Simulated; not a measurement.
# Zr: element swaps in one structure

The structure type of Zr is kept and its elements are changed: Zr → Ir; Zr → Mn. Wanted are volume, gap and formation energy of each.

Program: an electronic-structure code. Level of theory: DFT PBE, scalar-relativistic, plane waves, PAW. These are calculated values, not measurements.

3 further runs of the same task are left out: 3 set aside as unsound or not needed.

## Step 1: The starting structure

The structure is hexagonal, space group P6_3/mmc (No. 194). Conventional cell: a = 3.232 Å, b = 3.232 Å, c = 5.170 Å, α = 90.00°, β = 90.00°, γ = 120.00°. Zr (site symmetry -6m2) is surrounded by 12 Zr at 3.19 to 3.23 Å.

As a file:

```xyz
2
Lattice="3.2319 0.0000 0.0000 -1.6159 2.7989 0.0000 0.0000 0.0000 5.1701" Properties=species:S:1:pos:R:3 pbc="T T T"
Zr    0.0000    1.8659    1.2925
Zr    1.6159    0.9330    3.8776
```

It goes back to an entry of the Materials Project.

It is the result of an earlier relaxation at this level (volume 23.38 Å³/atom; gap on the mesh: none (metal)).

## Step 2: Swap Zr → Ir

Ir starts from the relaxed positions of Zr, with all lengths scaled by 0.862, a guess from tabulated radii.

## Step 3: Probe: one point at the start (Ir)

input.yaml reads:

```yaml
crystal:
  lattice:
    - [2.7843200954, 0.0, 0.0]
    - [-1.3921600477, 2.4112919349, 0.0]
    - [0.0, 0.0, 4.4540984099]
  atoms:
    - { symbol: Ir, position: [0.3333333333, 0.6666666667, 0.25] }
    - { symbol: Ir, position: [0.6666666667, 0.3333333333, 0.75] }
basis:
  ecutwfc: 420
kpoints:
  mp_grid: { grid: [9, 9, 4] }
hamiltonian:
  xc: pbe
scf:
  occupations: { method: gaussian, width: 0.1 }
output:
  forces: true
  stress: true
  eigenvalues: true
```

Started as:

```console
$ dft run input.yaml --threads 1 --pin off --max-ram 1331MiB --backend cpu --events-out ev --progress --plain --runs-dir out
```

What it wrote (excerpt; [...] marks lines left out):

```text
Warning: RAYON_NUM_THREADS=1 ignored (pool sized by the plan → 1); use --threads N
[...]
Pseudopotentials: kind: paw
Pseudopotential: Ir, paw, valence charge 17, recommended cutoff 420 eV (normal), Ir.paw
Functional definition: PBE
[...]
Crystal: 2 atoms, lattice volume = 29.904 Å³
Basis set: ecut = 420 eV, 579 PW (Γ), exchange–correlation on 40×40×60 points (8 copies of the dense FFT grid, shifted against one another)
Bands: 21, of which v1, the nominal top of the filled ones, is band 17 counted from 1 (16 counted from 0)
Symmetry: 24 space group operations
Space group: P63/mmc (ITA 194), of the structure as read, at distance tolerance 3.1e-5 Å
k-points: 36 of 324
[...]
SCF iter   6: F=-23870.493291 eV  HF=-23870.493291 eV  |F-HF|=4.00e-11  |Δ(HF+E_count)|=   2.87e-9  Δρ=1.32e-6  dr2=2.01e-10  ethr=3.61e-11  ⟨swp⟩=2.9  Hψ=2518  notcnv=0
[...]
SCF converged after 6 iterations
Free energy (F): -23870.493291 eV
[...]
E sigma→0 (E₀):  -23870.488770 eV
Entropy (-TS):   -0.009042 eV (-4.521 meV/atom)
Fermi energy:    24.121446 eV
[...]
--- Forces (eV/Å), atoms counted from 1 ---
  atom   1  Ir     0.00000000     0.00000000     0.00000000
  atom   2  Ir    -0.00000000    -0.00000000     0.00000000
[...]
--- Stress (GPa, compression-positive) ---
      -10.495373       0.000000      -0.000000
        0.000000     -10.495373      -0.000000
       -0.000000      -0.000000      -5.408490
  P = ⅓ Tr σ = -8.7997 GPa (-87.997 kbar)
--- Band table (eV; the first three rows and the last of 36) ---
[... band rows left out ...]
[...]
```

Wall time 1.9 s (1 thread of an Arm CPU, shared host); peak memory 0.27 GiB.

Read-out: pressure -8.8 GPa, largest force 0.00 eV/Å, gap on this mesh none (metal). Stress or forces are large, so a loose relaxation on a coarse mesh comes first.

## Step 4: Rough relaxation on the coarse mesh (Ir)

input.yaml: that of step 3 with these lines changed.

```diff
@@ -20 +20,6 @@
   eigenvalues: true
+relax:
+  adjacent_minimum: "off"
+  f_tol: 0.05
+  max_steps: 60
+  cell: { stress_tol: 0.5 }
```

Started as:

```console
$ dft run input.yaml --threads 1 --pin off --max-ram 1331MiB --backend cpu --events-out ev --progress --plain --runs-dir out
```

What it wrote:

```text
Warning: RAYON_NUM_THREADS=1 ignored (pool sized by the plan → 1); use --threads N
Engine: dft, aarch64-unknown-linux-gnu
[... 3 set-up lines as earlier in the session ...]
  parameter kappa = 0.804
  parameter beta = 0.06672455060314922
  exchange = pbe_x(kappa = kappa, mu = beta*pi^2/3)
  correlation = pbe_c(beta = beta)
Crystal: 2 atoms, lattice volume = 29.904 Å³
Basis set: ecut = 420 eV, 579 PW (Γ), exchange–correlation on 40×40×60 points (8 copies of the dense FFT grid, shifted against one another)
Bands: 21, of which v1, the nominal top of the filled ones, is band 17 counted from 1 (16 counted from 0)
[... 2 set-up lines as earlier in the session ...]
k-points: 36 of 324
Non-local potential: Ir, projectors of the file, l = 0: 3, l = 1: 2, l = 2: 2, l = 3: 1
PAW form: soft (Blöchl's): semilocal exchange-correlation on the pseudo side does not see the compensation charge
PAW one-centre angular grid: Ir, 590 points (default); XC on 64 Gauss nodes
Initial density: superposition of atomic densities (neutral atoms: chi_scale 0, normalization atom), corrected by the library's trained network
Initial wavefunctions: pseudopotential atomic-orbital guess
Functional: x = pbe(κ = 0.804, μ = 0.2195149727645171), c = pbe(β = 0.06672455060314922)
SCF iter   1: F=—  HF=-23870.487741 eV  |F-HF|=—  |Δ(HF+E_count)|=         —  Δρ=8.45e-3  dr2=7.43e-3  ethr=1.77e-3  ⟨swp⟩=4.6  Hψ=2895  notcnv=0
preconditioner: auto → none  [metal: Δε(μ)=0.098 eV  Ē_g=7.572 eV  σ=0.100 eV  W_gap=0.49  n_scr=8 (ndim 8)  ℏωp=28.8 eV  f_vac=0.000  D(μ)=1.79/eV (n_scr^D=22)  sad-step TF]
SCF iter   2: F=—  HF=-23870.491610 eV  |F-HF|=—  |Δ(HF+E_count)|=   3.87e-3  Δρ=4.98e-3  dr2=2.67e-3  ethr=2.18e-5  ⟨swp⟩=2.2  Hψ=1252  notcnv=0
SCF iter   3: F=—  HF=-23870.493255 eV  |F-HF|=—  |Δ(HF+E_count)|=   1.65e-3  Δρ=2.67e-4  dr2=7.52e-6  ethr=7.84e-6  ⟨swp⟩=2.0  Hψ=1066  notcnv=0
SCF iter   4: F=—  HF=-23870.493291 eV  |F-HF|=—  |Δ(HF+E_count)|=   3.61e-5  Δρ=5.88e-5  dr2=4.41e-7  ethr=2.21e-8  ⟨swp⟩=2.3  Hψ=1189  notcnv=0
iter 5 did not close the SCF: its close was put off for the readings that it lacked (scf_convergence_deferred on its scf_iter line)
SCF iter   5: F=-23870.493291 eV  HF=-23870.493291 eV  |F-HF|=5.99e-9  |Δ(HF+E_count)|=   9.14e-8  Δρ=8.72e-6  dr2=1.21e-8  ethr=1.30e-9  ⟨swp⟩=2.8  Hψ=1343  notcnv=0
SCF iter   6: F=-23870.493291 eV  HF=-23870.493291 eV  |F-HF|=4.00e-11  |Δ(HF+E_count)|=   2.86e-9  Δρ=1.31e-6  dr2=2.01e-10  ethr=3.57e-11  ⟨swp⟩=2.9  Hψ=2519  notcnv=0
SCF 1 converged in 6 iterations: F = -23870.493291 eV  dr2 = 2.01e-10
relax step   1: F+E_penalty+E_count = -23870.49329133 eV  Δ(F+E_penalty+E_count) = +0.000e0 eV  max|allowed force component| = 1.434e-16 eV/Å  Δτ_max = 0.0000 Å  P = -8.800 GPa  Ω = 29.904 Å³  (6 SCF iters, dr2 threshold 1.00e-7 eV, accepted)
Crystal: 2 atoms, lattice volume = 27.320 Å³
Basis set: ecut = 420 eV, 549 PW (Γ), exchange–correlation on 40×40×60 points (8 copies of the dense FFT grid, shifted against one another)
Initial density: handed on by an earlier stage of this run
Initial wavefunctions: those handed on with the density
iter 1 solved again at ethr=8.81e-6 eV; its pass at ethr=3.10e-3 eV (dr2=3.00e-3 eV) is discarded
SCF iter   1: F=—  HF=-23870.381954 eV  |F-HF|=—  |Δ(HF+E_count)|=         —  Δρ=4.38e-3  dr2=3.16e-3  ethr=8.81e-6  ⟨swp⟩=2.2  Hψ=4495  notcnv=0
preconditioner: auto → none  [insulator: Δε(μ)=0.131 eV  Ē_g=8.453 eV  σ=0.100 eV  W_gap=0.57  n_scr=8 (ndim 8)  ℏωp=30.1 eV  f_vac=0.000  D(μ)=0.64/eV (n_scr^D=2)  ε∞_Penn≈13.7]
SCF iter   2: F=—  HF=-23870.381472 eV  |F-HF|=—  |Δ(HF+E_count)|=   4.82e-4  Δρ=1.91e-3  dr2=3.47e-4  ethr=8.81e-6  ⟨swp⟩=2.1  Hψ=1103  notcnv=0
SCF iter   3: F=—  HF=-23870.381541 eV  |F-HF|=—  |Δ(HF+E_count)|=   6.94e-5  Δρ=4.04e-4  dr2=1.66e-5  ethr=1.02e-6  ⟨swp⟩=1.4  Hψ=938  notcnv=0
SCF iter   4: F=—  HF=-23870.381575 eV  |F-HF|=—  |Δ(HF+E_count)|=   3.34e-5  Δρ=4.27e-5  dr2=1.19e-7  ethr=4.89e-8  ⟨swp⟩=2.3  Hψ=1204  notcnv=0
iter 5 did not close the SCF: its close was put off for the readings that it lacked (scf_convergence_deferred on its scf_iter line)
SCF iter   5: F=-23870.381575 eV  HF=-23870.381575 eV  |F-HF|=7.39e-10  |Δ(HF+E_count)|=   6.89e-8  Δρ=7.84e-6  dr2=4.03e-9  ethr=3.51e-10  ⟨swp⟩=2.4  Hψ=1227  notcnv=0
SCF iter   6: F=-23870.381575 eV  HF=-23870.381575 eV  |F-HF|=1.46e-11  |Δ(HF+E_count)|=  9.97e-10  Δρ=3.76e-7  dr2=1.05e-11  ethr=1.18e-11  ⟨swp⟩=1.3  Hψ=2306  notcnv=0
SCF 2 converged in 6 iterations: F = -23870.381575 eV  dr2 = 1.05e-11
relax step   2: F+E_penalty+E_count = -23870.38157473 eV  Δ(F+E_penalty+E_count) = +1.117e-1 eV  max|allowed force component| = 1.434e-16 eV/Å  Δτ_max = 0.0000 Å  P = +25.351 GPa  Ω = 27.320 Å³  energy of the carried Pulay correction = +1.237e-3 eV  (6 SCF iters, dr2 threshold 2.00e-7 eV, rejected (line search))
Crystal: 2 atoms, lattice volume = 29.193 Å³
Basis set: ecut = 420 eV, 573 PW (Γ), exchange–correlation on 40×40×60 points (8 copies of the dense FFT grid, shifted against one another)
iter 1 solved again at ethr=4.88e-6 eV; its pass at ethr=3.10e-3 eV (dr2=1.66e-3 eV) is discarded
SCF iter   1: F=—  HF=-23870.520750 eV  |F-HF|=—  |Δ(HF+E_count)|=         —  Δρ=3.11e-3  dr2=1.79e-3  ethr=4.88e-6  ⟨swp⟩=1.9  Hψ=4460  notcnv=0
preconditioner: auto → none  [insulator: Δε(μ)=0.145 eV  Ē_g=7.789 eV  σ=0.100 eV  W_gap=0.67  n_scr=8 (ndim 8)  ℏωp=29.2 eV  f_vac=0.000  D(μ)=1.37/eV (n_scr^D=10)  ε∞_Penn≈15.0]
SCF iter   2: F=—  HF=-23870.520554 eV  |F-HF|=—  |Δ(HF+E_count)|=   1.96e-4  Δρ=1.38e-3  dr2=2.05e-4  ethr=4.88e-6  ⟨swp⟩=2.1  Hψ=1068  notcnv=0
SCF iter   3: F=—  HF=-23870.520607 eV  |F-HF|=—  |Δ(HF+E_count)|=   5.26e-5  Δρ=2.90e-4  dr2=1.02e-5  ethr=6.02e-7  ⟨swp⟩=1.5  Hψ=932  notcnv=0
SCF iter   4: F=—  HF=-23870.520638 eV  |F-HF|=—  |Δ(HF+E_count)|=   3.13e-5  Δρ=3.35e-5  dr2=7.80e-8  ethr=3.00e-8  ⟨swp⟩=2.1  Hψ=1107  notcnv=0
SCF iter   5: F=—  HF=-23870.520637 eV  |F-HF|=—  |Δ(HF+E_count)|=   1.23e-6  Δρ=6.83e-6  dr2=3.56e-9  ethr=2.29e-10  ⟨swp⟩=2.7  Hψ=1349  notcnv=0
SCF iter   6: F=-23870.520637 eV  HF=-23870.520637 eV  |F-HF|=7.28e-12  |Δ(HF+E_count)|=  9.28e-10  Δρ=3.32e-7  dr2=1.21e-11  ethr=5.88e-12  ⟨swp⟩=4.0  Hψ=2427  notcnv=0
SCF 3 converged in 6 iterations: F = -23870.520637 eV  dr2 = 1.21e-11
relax step   3: F+E_penalty+E_count = -23870.52063681 eV  Δ(F+E_penalty+E_count) = -2.735e-2 eV  max|allowed force component| = 1.064e-16 eV/Å  Δτ_max = 0.0000 Å  P = -1.276 GPa  Ω = 29.193 Å³  energy of the carried Pulay correction = +3.288e-4 eV  (6 SCF iters, accepted)
Crystal: 2 atoms, lattice volume = 29.067 Å³
iter 1 solved again at ethr=6.21e-8 eV; its pass at ethr=3.10e-3 eV (dr2=2.11e-5 eV) is discarded
SCF iter   1: F=—  HF=-23870.521471 eV  |F-HF|=—  |Δ(HF+E_count)|=         —  Δρ=3.36e-4  dr2=1.97e-5  ethr=6.21e-8  ⟨swp⟩=3.0  Hψ=4097  notcnv=0
preconditioner: auto → none  [insulator: Δε(μ)=0.145 eV  Ē_g=7.831 eV  σ=0.100 eV  W_gap=0.66  n_scr=8 (ndim 8)  ℏωp=29.2 eV  f_vac=0.000  D(μ)=1.29/eV (n_scr^D=10)  ε∞_Penn≈14.9]
SCF iter   2: F=—  HF=-23870.521488 eV  |F-HF|=—  |Δ(HF+E_count)|=   1.73e-5  Δρ=1.49e-4  dr2=2.31e-6  ethr=5.79e-8  ⟨swp⟩=2.6  Hψ=1120  notcnv=0
iter 3 did not close the SCF: its close was put off for the readings that it lacked (scf_convergence_deferred on its scf_iter line)
SCF iter   3: F=-23870.521488 eV  HF=-23870.521488 eV  |F-HF|=4.15e-9  |Δ(HF+E_count)|=   4.92e-8  Δρ=2.94e-5  dr2=8.41e-8  ethr=6.81e-9  ⟨swp⟩=1.2  Hψ=795  notcnv=0
iter 4 did not close the SCF: its close was put off for the readings that it lacked (scf_convergence_deferred on its scf_iter line)
SCF iter   4: F=-23870.521488 eV  HF=-23870.521488 eV  |F-HF|=3.67e-10  |Δ(HF+E_count)|=   1.54e-8  Δρ=4.03e-6  dr2=9.54e-10  ethr=2.47e-10  ⟨swp⟩=2.3  Hψ=1135  notcnv=0
iter 5 did not close the SCF: its close was put off for the readings that it lacked (scf_convergence_deferred on its scf_iter line)
SCF iter   5: F=-23870.521488 eV  HF=-23870.521488 eV  |F-HF|=2.18e-11  |Δ(HF+E_count)|=  4.84e-10  Δρ=7.38e-7  dr2=4.21e-11  ethr=2.81e-12  ⟨swp⟩=2.6  Hψ=1339  notcnv=0
SCF iter   6: F=-23870.521488 eV  HF=-23870.521488 eV  |F-HF|=3.64e-12  |Δ(HF+E_count)|=  2.91e-11  Δρ=4.38e-8  dr2=2.19e-13  ethr=1.00e-12  ⟨swp⟩=1.0  Hψ=1656  notcnv=0
SCF 4 converged in 6 iterations: F = -23870.521488 eV  dr2 = 2.19e-13
relax step   4: F+E_penalty+E_count = -23870.52148779 eV  Δ(F+E_penalty+E_count) = -8.510e-4 eV  max|allowed force component| = 8.327e-17 eV/Å  Δτ_max = 0.0000 Å  P = +0.168 GPa  Ω = 29.067 Å³  energy of the carried Pulay correction = +3.870e-4 eV  (6 SCF iters, dr2 threshold 2.00e-7 eV, accepted)
Initial wavefunctions: pseudopotential atomic-orbital guess (no wavefunctions were taken with the density)
iter 1 solved again at ethr=3.18e-9 eV; its pass at ethr=3.10e-3 eV (dr2=1.08e-6 eV) is discarded
SCF iter   1: F=—  HF=-23870.520996 eV  |F-HF|=—  |Δ(HF+E_count)|=         —  Δρ=1.05e-4  dr2=5.26e-7  ethr=3.18e-9  ⟨swp⟩=4.1  Hψ=5489  notcnv=0
preconditioner: auto → none  [insulator: Δε(μ)=0.145 eV  Ē_g=7.831 eV  σ=0.100 eV  W_gap=0.66  n_scr=8 (ndim 8)  ℏωp=29.2 eV  f_vac=0.000  D(μ)=1.28/eV (n_scr^D=10)  ε∞_Penn≈14.9]
SCF iter   2: F=—  HF=-23870.521018 eV  |F-HF|=—  |Δ(HF+E_count)|=   2.26e-5  Δρ=4.82e-5  dr2=9.71e-8  ethr=1.55e-9  ⟨swp⟩=2.0  Hψ=1365  notcnv=0
iter 3 did not close the SCF: its close was put off for the readings that it lacked (scf_convergence_deferred on its scf_iter line)
SCF iter   3: F=-23870.521018 eV  HF=-23870.521018 eV  |F-HF|=5.60e-10  |Δ(HF+E_count)|=   2.20e-8  Δρ=5.21e-6  dr2=1.91e-9  ethr=2.86e-10  ⟨swp⟩=2.8  Hψ=1325  notcnv=0
iter 4 did not close the SCF: its close was put off for the readings that it lacked (scf_convergence_deferred on its scf_iter line)
SCF iter   4: F=-23870.521018 eV  HF=-23870.521018 eV  |F-HF|=8.37e-11  |Δ(HF+E_count)|=  9.57e-10  Δρ=1.20e-6  dr2=9.19e-11  ethr=5.62e-12  ⟨swp⟩=2.0  Hψ=1361  notcnv=0
iter 5 did not close the SCF: its close was put off for the readings that it lacked (scf_convergence_deferred on its scf_iter line)
SCF iter   5: F=-23870.521018 eV  HF=-23870.521018 eV  |F-HF|=0.00e0  |Δ(HF+E_count)|=  8.73e-11  Δρ=1.18e-7  dr2=2.17e-12  ethr=1.00e-12  ⟨swp⟩=1.0  Hψ=756  notcnv=0
SCF iter   6: F=-23870.521018 eV  HF=-23870.521018 eV  |F-HF|=7.28e-12  |Δ(HF+E_count)|=  3.64e-12  Δρ=1.17e-8  dr2=1.96e-14  ethr=1.00e-12  ⟨swp⟩=1.0  Hψ=1656  notcnv=0
SCF 5 converged in 6 iterations: F = -23870.521018 eV  dr2 = 1.96e-14
relax step   5: F+E_penalty+E_count = -23870.52101824 eV  Δ(F+E_penalty+E_count) = +4.696e-4 eV  max|allowed force component| = 7.864e-17 eV/Å  Δτ_max = 0.0000 Å  P = +0.194 GPa  Ω = 29.067 Å³  stress off target by 1.96e-1 GPa  SCF on the basis re-selected at this cell (its energy is not comparable with the rows above)  (6 SCF iters)
basis re-selected at this cell: Δ(F+E_penalty+E_count) = +4.696e-4 eV, ΔP = +0.026 GPa vs the last step (what re-selecting the basis moved, of the pressure what is left beyond the Pulay correction that the steps carried, after the strain that the cell walked since its last selection, with what the two solves' SCF thresholds leave and, on support functions, any second-order correction that the steps lacked; it is no measure of the basis error at this ecutwfc). This SCF's stress stands 1.96e-1 GPa from its target on what of the cell is left free (relax.cell.stress_tol is 5.00e-1 GPa) and its largest allowed force component is 7.86e-17 eV/Å (relax.f_tol is 5.00e-2 eV/Å): within both
SCF converged after 6 iterations
Free energy (F): -23870.521018 eV
Harris-Foulkes:  -23870.521018 eV  (|F-HF|=7.28e-12)
Internal energy: -23870.514595 eV  (E = F + TS)
E sigma→0 (E₀):  -23870.517807 eV
Entropy (-TS):   -0.006423 eV (-3.212 meV/atom)
Fermi energy:    24.993290 eV
--- Per-component energies (eV) ---
  E_band       = -189.433180
  E_kinetic    = 1245.002580
  E_local      = -2190.315129  (includes V_loc(G=0)·N_el)
  E_nonlocal   = 145.039324
  E_hartree    = 837.065416
  E_xc         = -535.605473
  E_vxc        = -599.750805  (∫ρ·V_xc dr)
  E_paw        = -18446.671105  (= ΣΔE_a)
  E_vpaw       = -463.540086  (= ΣTr[D̂ρ^β])
  E_aug_tail   = 0.000111  (compensation charges beyond the density's cutoff)
  E_ewald      = -4925.030318
  E_smearing   = -0.006423  (= −TS)
  E_closure    = -0.000000  (closes the sum)
  Σ components = -23870.521018   (vs F -23870.521018, Δ=0.00e0)
--- Forces (eV/Å), atoms counted from 1 ---
  atom   1  Ir    -0.00000000    -0.00000000    -0.00000000
  atom   2  Ir    -0.00000000     0.00000000     0.00000000
  max |Σ_I F_I| component: 2.78e-17 eV/Å
--- Stress (GPa, compression-positive) ---
        0.192144       0.000000      -0.000000
        0.000000       0.192144       0.000000
       -0.000000       0.000000       0.196406
  P = ⅓ Tr σ = 0.1936 GPa (1.936 kbar)
--- Band table (eV; the first three rows and the last of 36) ---
  k-point 0: bands = ["-67.8103", "-67.7503", "-25.0575", "-24.4245", "-24.4245", "-24.3273", "-24.3186", "-24.3186", "14.1233", "17.1632", "21.2789", "21.3786", "21.3786", "22.0112", "22.0112", "22.7821", "22.7821", "24.3074", "25.3456", "25.3456", "31.9224"]
  k-point 1: bands = ["-67.8016", "-67.7591", "-24.9541", "-24.4379", "-24.4091", "-24.4091", "-24.3342", "-24.3342", "14.7902", "17.1420", "20.9991", "21.1910", "21.1910", "21.7059", "21.7059", "22.4057", "23.4816", "23.4816", "25.2698", "25.2698", "34.8726"]
  k-point 2: bands = ["-67.7804", "-67.7804", "-24.6997", "-24.6997", "-24.3717", "-24.3717", "-24.3717", "-24.3717", "16.3294", "16.3294", "20.8049", "20.8049", "21.2602", "21.2602", "21.2602", "21.2602", "24.6242", "24.6242", "24.6242", "24.6242", "38.2266"]
  k-point 35: bands = ["-67.7383", "-67.7383", "-24.9001", "-24.9001", "-24.7453", "-24.7453", "-24.4606", "-24.4606", "18.9755", "18.9755", "19.8071", "19.8071", "21.0608", "21.0608", "22.7619", "22.7619", "25.3791", "25.3791", "32.0655", "32.0655", "32.6715"]
--- Relaxed structure (4 steps of the walk, 3 accepted, 1 SCFs on fresh bases) ---
  F+E_penalty+E_count = -23870.52101824 eV   max|allowed force component| = 7.864e-17 eV/Å   (the final SCF, on the basis selected at the relaxed cell)
  cell:  # Å, volume = 29.0674 Å³
    - [2.745559644732422, 0.0, -4.031130380209057e-34]
    - [-1.372779822366211, 2.3777243999436557, 1.7662036675882239e-34]
    - [-6.448630473986287e-34, -4.6061646242759197e-35, 4.452605898695222]
  atoms:
    - { symbol: Ir, position: [0.33333333333333326, 0.6666666666666665, 0.25] }
    - { symbol: Ir, position: [0.6666666666666666, 0.33333333333333326, 0.7499999999999999] }
```

Wall time 10 s (1 thread of an Arm CPU, shared host); peak memory 0.29 GiB.

Relaxation path:

| step | E - E(step 1) (eV/cell) | largest force component (eV/Å) | pressure (GPa) | volume (Å³) |
| --- | --- | --- | --- | --- |
| 1 | 0.0000 | 0.0000 | -8.80 | 29.90 |
| 2 | 0.1117 | 0.0000 | 25.35 | 27.32 |
| 3 | -0.0273 | 0.0000 | -1.28 | 29.19 |
| 4 | -0.0282 | 0.0000 | 0.17 | 29.07 |
| 5 | -0.0277 | 0.0000 | 0.19 | 29.07 |

Step 1 is the start. Step 5 repeats the geometry before it on a plane-wave basis chosen anew for that cell, so its energy need not be comparable with the rows above. Step 2 was tried and not accepted.

|  | before | after | change |
| --- | --- | --- | --- |
| a (Å) | 2.784 | 2.746 | -1.4 % |
| b (Å) | 2.784 | 2.746 | -1.4 % |
| c (Å) | 4.454 | 4.453 | 0.0 % |
| volume (Å³/atom) | 14.95 | 14.53 | -2.8 % |
| shortest distance (Å) | 2.747 | 2.733 | -0.5 % |
| space group (0.01 Å) | P6_3/mmc | P6_3/mmc | same |

Forces and stress were held to the start's 24 operations: a distortion of lower symmetry was not tested.

(Continued in part 2 of 3.)

Hardware for the timed runs behind this: one thread of Arm Neoverse V1 or Intel Xeon Platinum 8259CL (Skylake/Cascade Lake), where recorded. Some machines were shared, and the program was a development build.
